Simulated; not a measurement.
**K: energies, forces and stress near the listed structure**

How do energy, forces, pressure and gap of K change under distortions along a subgroup's directions, swapped elements, distortions that keep the symmetry? Each case is one self-consistent run.

Program: an electronic-structure code. Level of theory: DFT PBE, scalar-relativistic, plane waves, PAW. These are calculated values, not measurements.

## (1) The structure to begin with

Symmetry: P4/mmm, No. 123, tetragonal system. The conventional cell has a = 10.080 Å, b = 10.080 Å, c = 4.325 Å, α = 90.00°, β = 90.00°, γ = 90.00°. Around K (site symmetry 4/mmm) lie 2 K at 4.32 Å.

As a file:

```
CELL_PARAMETERS angstrom
10.07961 0.00000 0.00000
0.00000 10.07961 0.00000
0.00000 0.00000 4.32460
ATOMIC_POSITIONS crystal
K 0.00000 0.00000 0.00000
```

The structure comes from the Materials Project (structure only).

## (2) Strain and moves within the space group

What differs from the listed cell: strain xx, yy, zz, yz, xz, xy = -3.2, -3.2, -1.7, +0.0, +0.0, +0.0 %.

Contents of input.yaml:

```yaml
crystal:
  lattice:
    - [9.7531271649, 0.0, 0.0]
    - [0.0, 9.7531271649, 0.0]
    - [0.0, 0.0, 4.249393565]
  atoms:
    - { symbol: K, position: [0.0, 0.0, 0.0] }
basis:
  ecutwfc: 420
kpoints:
  mp_grid: { grid: [4, 4, 10] }
hamiltonian:
  xc: pbe
scf:
  occupations: { method: gaussian, width: 0.1 }
output:
  forces: true
  stress: true
  eigenvalues: true
```

Run with:

```sh
$ dft run input.yaml --threads 1 --pin off --max-ram 1331MiB --backend cpu --events-out ev --progress --plain --runs-dir out
```

Standard output, shortened:

```text
Warning: RAYON_NUM_THREADS=1 ignored (pool sized by the plan → 1); use --threads N
[...]
Pseudopotentials: kind: paw
Pseudopotential: K, paw, valence charge 9, recommended cutoff 420 eV (normal), K.paw
Functional definition: PBE
[...]
Crystal: 1 atoms, lattice volume = 404.217 Å³
Basis set: ecut = 420 eV, 7907 PW (Γ), exchange–correlation on 144×144×60 points (8 copies of the dense FFT grid, shifted against one another)
Bands: 9, of which v1, the nominal top of the filled ones, is band 5 counted from 1 (4 counted from 0)
Symmetry: 16 space group operations
Space group: P4/mmm (ITA 123), of the structure as read, at distance tolerance 7.4e-5 Å
k-points: 36 of 160
[...]
SCF iter   1: F=—  HF=-1537.306568 eV  |F-HF|=—  |Δ(HF+E_count)|=         —  Δρ=2.76e-4  dr2=1.00e-3  ethr=1.77e-3  ⟨swp⟩=6.5  Hψ=2693  notcnv=0
[...]
SCF iter   6: F=-1537.307577 eV  HF=-1537.307577 eV  |F-HF|=8.23e-10  |Δ(HF+E_count)|=   4.97e-8  Δρ=7.44e-7  dr2=1.48e-8  ethr=9.10e-10  ⟨swp⟩=4.8  Hψ=1731  notcnv=0
[...]
SCF converged after 6 iterations
Free energy (F): -1537.307577 eV
[...]
E sigma→0 (E₀):  -1537.307505 eV
Entropy (-TS):   -0.000145 eV (-0.145 meV/atom)
Fermi energy:    -1.574902 eV
[...]
--- Forces (eV/Å), atoms counted from 1 ---
  atom   1  K     -0.00000000     0.00000000     0.00000000
[...]
--- Stress (GPa, compression-positive) ---
       -0.003965      -0.000000      -0.000000
       -0.000000      -0.003965      -0.000000
       -0.000000      -0.000000      -0.016155
  P = ⅓ Tr σ = -0.0080 GPa (-0.080 kbar)
--- Band table (eV; the first three rows and the last of 36) ---
  k-point 0: bands = ["-34.1638", "-17.6545", "-17.6545", "-17.5709", "-2.2510", "-0.1732", "-0.1732", "0.2846", "0.5240"]
[...]
```

Run time: 14 s. Hardware: 1 thread of an x86-64 CPU, shared host; peak memory 0.55 GiB.

## (3) Again, with ecutrho_ratio 12, mp_grid.grid [1, 1, 3]

Edit input.yaml of step 2 so:

```diff
@@ -9,4 +9,5 @@
   ecutwfc: 420
+  ecutrho_ratio: 12
 kpoints:
-  mp_grid: { grid: [4, 4, 10] }
+  mp_grid: { grid: [1, 1, 3] }
 hamiltonian:
@@ -17,3 +18,3 @@
   forces: true
+  eigenvalues: true
   stress: true
-  eigenvalues: true
```

Run with:

```sh
$ dft run input.yaml --threads 1 --pin off --max-ram 1331MiB --backend cpu --events-out ev --progress --plain --runs-dir out
```

Standard output, shortened:

```text
Warning: RAYON_NUM_THREADS=1 ignored (pool sized by the plan → 1); use --threads N
[...]
[... 3 set-up lines as earlier in the session ...]
[...]
Crystal: 1 atoms, lattice volume = 404.217 Å³
Basis set: ecut = 420 eV, 7907 PW (Γ), exchange–correlation on 240×240×100 points (8 copies of the dense FFT grid, shifted against one another)
Bands: 9, of which v1, the nominal top of the filled ones, is band 5 counted from 1 (4 counted from 0)
[... 2 set-up lines as earlier in the session ...]
k-points: 2 of 3
[...]
SCF iter   1: F=—  HF=-1537.228680 eV  |F-HF|=—  |Δ(HF+E_count)|=         —  Δρ=5.15e-4  dr2=7.53e-3  ethr=1.77e-3  ⟨swp⟩=6.0  Hψ=143  notcnv=0
[...]
SCF iter   7: F=-1537.228524 eV  HF=-1537.228524 eV  |F-HF|=2.25e-8  |Δ(HF+E_count)|=   2.67e-7  Δρ=7.13e-7  dr2=3.60e-9  ethr=1.11e-9  ⟨swp⟩=7.0  Hψ=95  notcnv=0
[...]
SCF converged after 7 iterations
Free energy (F): -1537.228524 eV
[...]
E sigma→0 (E₀):  -1537.213544 eV
Entropy (-TS):   -0.029960 eV (-29.960 meV/atom)
Fermi energy:    -1.326894 eV
[...]
--- Forces (eV/Å), atoms counted from 1 ---
  atom   1  K     -0.00000000     0.00000000     0.00000000
[...]
--- Stress (GPa, compression-positive) ---
       -0.074219      -0.000000       0.000000
       -0.000000      -0.074219       0.000000
        0.000000       0.000000       0.114143
  P = ⅓ Tr σ = -0.0114 GPa (-0.114 kbar)
--- Band table (eV) ---
  k-point 0: bands = ["-34.3164", "-17.8031", "-17.8031", "-17.7272", "-2.3359", "-0.2347", "-0.2347", "0.2040", "0.4241"]
[...]
```

It took 11 s on 1 thread of an x86-64 CPU, shared host; peak memory 0.96 GiB.

| run | ending | energy change | pressure (GPa) | gap (eV) | force (eV/Å) | cycles | time |
| --- | --- | --- | --- | --- | --- | --- | --- |
| step 2 | converged | 0 | 0.0 | 0.00 | 0.00 | 6 | 14 s |
| variant | converged | +79.1 meV/atom | 0.0 | 0.00 | 0.00 | 7 | 11 s |

Changing the numerical grids and k-point mesh moves the energy by +79.1 meV/atom. The variant is not converged in its settings.

## (4) One element swapped: K → Rb, probe on a coarse mesh

The change: Rb takes all sites of K, and lengths are scaled by 1.050 as a first guess of the size; strain xx, yy, zz, yz, xz, xy = +2.6, +2.6, -6.4, +0.0, +0.0, +0.0 %.

Contents of input.yaml:

```yaml
crystal:
  lattice:
    - [10.8650114368, 0.0, 0.0]
    - [0.0, 10.8650114368, 0.0]
    - [0.0, 0.0, 4.2528019024]
  atoms:
    - { symbol: Rb, position: [0.0, 0.0, 0.0] }
basis:
  ecutwfc: 420
kpoints:
  mp_grid: { grid: [2, 2, 4] }
hamiltonian:
  xc: pbe
scf:
  occupations: { method: gaussian, width: 0.1 }
output:
  forces: true
  stress: true
  eigenvalues: true
```

Run with:

```sh
$ dft run input.yaml --threads 1 --pin off --max-ram 1331MiB --backend cpu --events-out ev --progress --plain --runs-dir out
```

Standard output, shortened:

```text
Warning: RAYON_NUM_THREADS=1 ignored (pool sized by the plan → 1); use --threads N
[...]
[... 1 set-up line as earlier in the session ...]
Pseudopotential: Rb, paw, valence charge 9, recommended cutoff 420 eV (normal), Rb.paw
[... 1 set-up line as earlier in the session ...]
[...]
Crystal: 1 atoms, lattice volume = 502.037 Å³
Basis set: ecut = 420 eV, 9751 PW (Γ), exchange–correlation on 150×150×60 points (8 copies of the dense FFT grid, shifted against one another)
Bands: 9, of which v1, the nominal top of the filled ones, is band 5 counted from 1 (4 counted from 0)
[... 1 set-up line as earlier in the session ...]
Space group: P4/mmm (ITA 123), of the structure as read, at distance tolerance 7.9e-5 Å
k-points: 9 of 16
[...]
SCF iter   1: F=—  HF=-3266.836977 eV  |F-HF|=—  |Δ(HF+E_count)|=         —  Δρ=2.59e-4  dr2=1.57e-3  ethr=1.77e-3  ⟨swp⟩=8.4  Hψ=678  notcnv=0
[...]
SCF iter   7: F=-3266.839415 eV  HF=-3266.839415 eV  |F-HF|=8.95e-9  |Δ(HF+E_count)|=   7.94e-8  Δρ=1.31e-6  dr2=2.29e-8  ethr=1.11e-9  ⟨swp⟩=7.3  Hψ=497  notcnv=0
[...]
SCF converged after 7 iterations
Free energy (F): -3266.839415 eV
[...]
E sigma→0 (E₀):  -3266.825821 eV
Entropy (-TS):   -0.027188 eV (-27.188 meV/atom)
Fermi energy:    -1.467383 eV
[...]
--- Forces (eV/Å), atoms counted from 1 ---
  atom   1  Rb     0.00000000     0.00000000     0.00000000
[...]
--- Stress (GPa, compression-positive) ---
       -0.003964       0.000000       0.000000
        0.000000      -0.003964      -0.000000
        0.000000      -0.000000       0.200123
  P = ⅓ Tr σ = 0.0641 GPa (0.641 kbar)
--- Band table (eV; the first three rows and the last of 9) ---
  k-point 0: bands = ["-30.7830", "-14.8823", "-14.8823", "-14.7290", "-2.1921", "-0.2047", "-0.2047", "0.1560", "0.3565"]
[...]
```

It took 7.2 s on 1 thread of an x86-64 CPU, shared host; peak memory 0.48 GiB.

## (5) Substitution of an element: K → Rb

Edit input.yaml of step 4 so:

```diff
@@ -10,3 +10,3 @@
 kpoints:
-  mp_grid: { grid: [2, 2, 4] }
+  mp_grid: { grid: [4, 4, 10] }
 hamiltonian:
```

Run with:

```sh
$ dft run input.yaml --threads 1 --pin off --max-ram 1331MiB --backend cpu --events-out ev --progress --plain --runs-dir out
```

Standard output, shortened:

```text
Warning: RAYON_NUM_THREADS=1 ignored (pool sized by the plan → 1); use --threads N
[...]
[... 3 set-up lines as earlier in the session ...]
[...]
Crystal: 1 atoms, lattice volume = 502.037 Å³
Basis set: ecut = 420 eV, 9751 PW (Γ), exchange–correlation on 150×150×60 points (8 copies of the dense FFT grid, shifted against one another)
Bands: 9, of which v1, the nominal top of the filled ones, is band 5 counted from 1 (4 counted from 0)
[... 2 set-up lines as earlier in the session ...]
k-points: 36 of 160
[...]
SCF iter   1: F=—  HF=-3266.928336 eV  |F-HF|=—  |Δ(HF+E_count)|=         —  Δρ=3.22e-4  dr2=3.97e-3  ethr=1.77e-3  ⟨swp⟩=8.6  Hψ=2818  notcnv=0
[...]
SCF iter   6: F=-3266.929595 eV  HF=-3266.929595 eV  |F-HF|=3.14e-9  |Δ(HF+E_count)|=   1.07e-7  Δρ=6.01e-7  dr2=1.66e-9  ethr=3.61e-10  ⟨swp⟩=6.9  Hψ=2072  notcnv=0
[...]
SCF converged after 6 iterations
Free energy (F): -3266.929595 eV
[...]
E sigma→0 (E₀):  -3266.929580 eV
Entropy (-TS):   -0.000031 eV (-0.031 meV/atom)
Fermi energy:    -1.425675 eV
[...]
--- Forces (eV/Å), atoms counted from 1 ---
  atom   1  Rb     0.00000000     0.00000000     0.00000000
[...]
--- Stress (GPa, compression-positive) ---
       -0.001756      -0.000000      -0.000000
       -0.000000      -0.001756      -0.000000
       -0.000000      -0.000000       0.121412
  P = ⅓ Tr σ = 0.0393 GPa (0.393 kbar)
--- Band table (eV; the first three rows and the last of 36) ---
  k-point 0: bands = ["-30.7474", "-14.8487", "-14.8487", "-14.6887", "-2.1683", "-0.1866", "-0.1866", "0.1691", "0.3700"]
[...]
```

Wall time 18 s (1 thread of an x86-64 CPU, shared host); peak memory 0.6 GiB.

## (6) A distortion that keeps the symmetry

What differs from the listed cell: strain xx, yy, zz, yz, xz, xy = -1.6, -1.6, -3.1, +0.0, +0.0, +0.0 %.

Contents of input.yaml:

```yaml
crystal:
  lattice:
    - [9.9199446375, 0.0, 0.0]
    - [0.0, 9.9199446375, 0.0]
    - [0.0, 0.0, 4.1912277175]
  atoms:
    - { symbol: K, position: [0.0, 0.0, 0.0] }
basis:
  ecutwfc: 420
kpoints:
  mp_grid: { grid: [4, 4, 10] }
hamiltonian:
  xc: pbe
scf:
  occupations: { method: gaussian, width: 0.1 }
output:
  forces: true
  stress: true
  eigenvalues: true
```

Run with:

```sh
$ dft run input.yaml --threads 1 --pin off --max-ram 1331MiB --backend cpu --events-out ev --progress --plain --runs-dir out
```

Standard output, shortened:

```text
Warning: RAYON_NUM_THREADS=1 ignored (pool sized by the plan → 1); use --threads N
[...]
[... 3 set-up lines as earlier in the session ...]
[...]
Crystal: 1 atoms, lattice volume = 412.439 Å³
Basis set: ecut = 420 eV, 8051 PW (Γ), exchange–correlation on 144×144×60 points (8 copies of the dense FFT grid, shifted against one another)
Bands: 9, of which v1, the nominal top of the filled ones, is band 5 counted from 1 (4 counted from 0)
[... 2 set-up lines as earlier in the session ...]
k-points: 36 of 160
[...]
SCF iter   1: F=—  HF=-1537.306246 eV  |F-HF|=—  |Δ(HF+E_count)|=         —  Δρ=2.71e-4  dr2=9.03e-4  ethr=1.77e-3  ⟨swp⟩=6.6  Hψ=2711  notcnv=0
[...]
SCF iter   6: F=-1537.307259 eV  HF=-1537.307259 eV  |F-HF|=6.50e-11  |Δ(HF+E_count)|=   7.59e-8  Δρ=1.08e-6  dr2=3.21e-8  ethr=1.11e-9  ⟨swp⟩=7.9  Hψ=1896  notcnv=0
[...]
SCF converged after 6 iterations
Free energy (F): -1537.307259 eV
[...]
E sigma→0 (E₀):  -1537.307211 eV
Entropy (-TS):   -0.000095 eV (-0.095 meV/atom)
Fermi energy:    -1.590057 eV
[...]
--- Forces (eV/Å), atoms counted from 1 ---
  atom   1  K      0.00000000    -0.00000000     0.00000000
[...]
--- Stress (GPa, compression-positive) ---
       -0.003378       0.000000       0.000000
        0.000000      -0.003378       0.000000
        0.000000       0.000000       0.016221
  P = ⅓ Tr σ = 0.0032 GPa (0.032 kbar)
--- Band table (eV; the first three rows and the last of 36) ---
  k-point 0: bands = ["-34.1768", "-17.6675", "-17.6675", "-17.5799", "-2.2800", "-0.2230", "-0.2230", "0.2531", "0.4966"]
[...]
```

It took 14 s on 1 thread of an x86-64 CPU, shared host; peak memory 0.56 GiB.

## (7) Strain and moves within the space group

Against the listed cell: strain xx, yy, zz, yz, xz, xy = +1.7, +1.7, +0.2, +0.0, +0.0, +0.0 %.

Edit input.yaml of step 6 so:

```diff
@@ -2,5 +2,5 @@
   lattice:
-    - [9.9199446375, 0.0, 0.0]
-    - [0.0, 9.9199446375, 0.0]
-    - [0.0, 0.0, 4.1912277175]
+    - [10.250858089, 0.0, 0.0]
+    - [0.0, 10.250858089, 0.0]
+    - [0.0, 0.0, 4.3332042807]
   atoms:
@@ -19 +19,2 @@
   eigenvalues: true
+  populations: true
```

Run with:

```sh
$ dft run input.yaml --threads 1 --pin off --max-ram 1331MiB --backend cpu --events-out ev --progress --plain --runs-dir out
```

Standard output, shortened:

```text
Warning: RAYON_NUM_THREADS=1 ignored (pool sized by the plan → 1); use --threads N
[...]
[... 3 set-up lines as earlier in the session ...]
[...]
Crystal: 1 atoms, lattice volume = 455.334 Å³
Basis set: ecut = 420 eV, 8899 PW (Γ), exchange–correlation on 144×144×60 points (8 copies of the dense FFT grid, shifted against one another)
Bands: 9, of which v1, the nominal top of the filled ones, is band 5 counted from 1 (4 counted from 0)
[... 1 set-up line as earlier in the session ...]
Space group: P4/mmm (ITA 123), of the structure as read, at distance tolerance 7.7e-5 Å
k-points: 36 of 160
[...]
SCF iter   1: F=—  HF=-1537.303472 eV  |F-HF|=—  |Δ(HF+E_count)|=         —  Δρ=2.59e-4  dr2=1.05e-3  ethr=1.77e-3  ⟨swp⟩=6.6  Hψ=2718  notcnv=0
[...]
SCF iter   6: F=-1537.304860 eV  HF=-1537.304860 eV  |F-HF|=4.00e-9  |Δ(HF+E_count)|=   6.85e-8  Δρ=3.70e-7  dr2=4.16e-9  ethr=3.31e-10  ⟨swp⟩=4.6  Hψ=1757  notcnv=0
[...]
SCF converged after 6 iterations
Free energy (F): -1537.304860 eV
[...]
E sigma→0 (E₀):  -1537.304776 eV
Entropy (-TS):   -0.000168 eV (-0.168 meV/atom)
Fermi energy:    -1.672897 eV
[...]
--- Forces (eV/Å), atoms counted from 1 ---
  atom   1  K     -0.00000000     0.00000000     0.00000000
[...]
--- Stress (GPa, compression-positive) ---
       -0.002411       0.000000       0.000000
        0.000000      -0.002411       0.000000
        0.000000       0.000000      -0.053230
  P = ⅓ Tr σ = -0.0194 GPa (-0.194 kbar)
--- Band table (eV; the first three rows and the last of 36) ---
  k-point 0: bands = ["-34.2681", "-17.7589", "-17.7589", "-17.6799", "-2.3091", "-0.3053", "-0.3053", "0.1839", "0.4415"]
[...]
--- Löwdin populations: 1 site ---
  site symbol       q [e]
     0      K      8.9788
  spilling = 0.002356 (of n_electrons = 9.000000)
```

It took 20 s on 1 thread of an x86-64 CPU, shared host; peak memory 0.56 GiB.

Per atom:

| atom | Löwdin electrons |
| --- | --- |
| K1 | 8.98 |

## (8) All points side by side

| step | case | energy (meV/atom) | pressure (GPa) | largest force (eV/Å) | gap on the mesh (eV) |
| --- | --- | --- | --- | --- | --- |
| 2 | strain and moves within the space group | +0.0 | 0.0 | 0.00 | 0.00 |
| 5 | substitution of an element: K → Rb | n/a | 0.0 | 0.00 | 0.00 |
| 6 | a distortion that keeps the symmetry | +0.3 | 0.0 | 0.00 | 0.00 |
| 7 | strain and moves within the space group | +2.7 | 0.0 | 0.00 | 0.00 |

Energies are counted from step 2, with the smearing taken to zero. Other atoms or functionals have another zero of energy (n/a). A gap of 0.00 means a metal on the mesh.

The distorted cells of the listed formula and level are metallic on the mesh.
